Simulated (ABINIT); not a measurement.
HfMoC2: band structure with PBEsol

The system is HfMoC2.

```
Hf Mo C
1.0
     3.19142    0.00000    0.00000
     0.00000    3.19142    0.00000
     0.00000    0.00000    4.48516
Hf Mo C
1 1 2
Cartesian
  0.0000 0.0000 0.0000
  1.5957 1.5957 2.2426
  1.5957 1.5957 0.0000
  0.0000 0.0000 2.2426
```

The cell comes from a database or a generator and needn't be the stable form of this composition.

| Item | Value |
| --- | --- |
| Program | ABINIT 10.8.3 (patched build) |
| Task | band structure |
| Functional | PBEsol |
| Potentials or basis | PseudoDojo NC SR PBEsol v0.4.1 standard |
| Cutoff | 1116 eV |
| k mesh | 8 × 8 × 6 |
| Occupations | fermi-dirac, width 0.05 eV |
| Spin | no spin polarisation |

```yaml
Pressure: -8.4 GPa
Band_gap_on_the_k_mesh: none (metal or under the smearing width)
Valence_electrons_inside_the_program's_atomic_spheres: Hf 8.50; Mo 10.43; C 3.95, 3.89
```

Stress tensor (GPa, compression positive):
```
 -6.98   0.00   0.00
  0.00  -6.98   0.00
  0.00   0.00 -11.32
```

Levels at the corners of the path, in eV from the Fermi level:
| point | band 14 | band 15 | band 16 | band 17 | band 18 | band 19 | band 20 | band 21 |
| --- | --- | --- | --- | --- | --- | --- | --- | --- |
| Γ | -1.36 | -1.20 | -1.20 | -0.40 | -0.40 | 0.11 | 0.14 | 0.14 |
| X | -4.27 | -3.81 | -3.70 | -0.41 | 0.97 | 2.23 | 3.15 | 3.27 |
| M | -3.88 | -1.26 | -1.03 | -1.03 | -0.93 | 1.08 | 1.41 | 2.50 |
| Γ | -1.36 | -1.20 | -1.20 | -0.40 | -0.40 | 0.11 | 0.14 | 0.14 |
| Z | -2.19 | -2.19 | -1.73 | -1.73 | -1.43 | -0.29 | 2.12 | 2.12 |
| R | -5.17 | -4.36 | -4.27 | 1.02 | 1.08 | 1.76 | 4.53 | 5.33 |
| A | -4.21 | -4.21 | -4.21 | 1.11 | 1.11 | 1.41 | 3.11 | 3.11 |
| Z | -2.19 | -2.19 | -1.73 | -1.73 | -1.43 | -0.29 | 2.12 | 2.12 |

Wall time 14 min on 1 thread of Arm Neoverse V1, on a shared host, peak memory 0.16 GiB.

Caveat: spin-orbit coupling is left out, which moves the levels of the heavy elements.
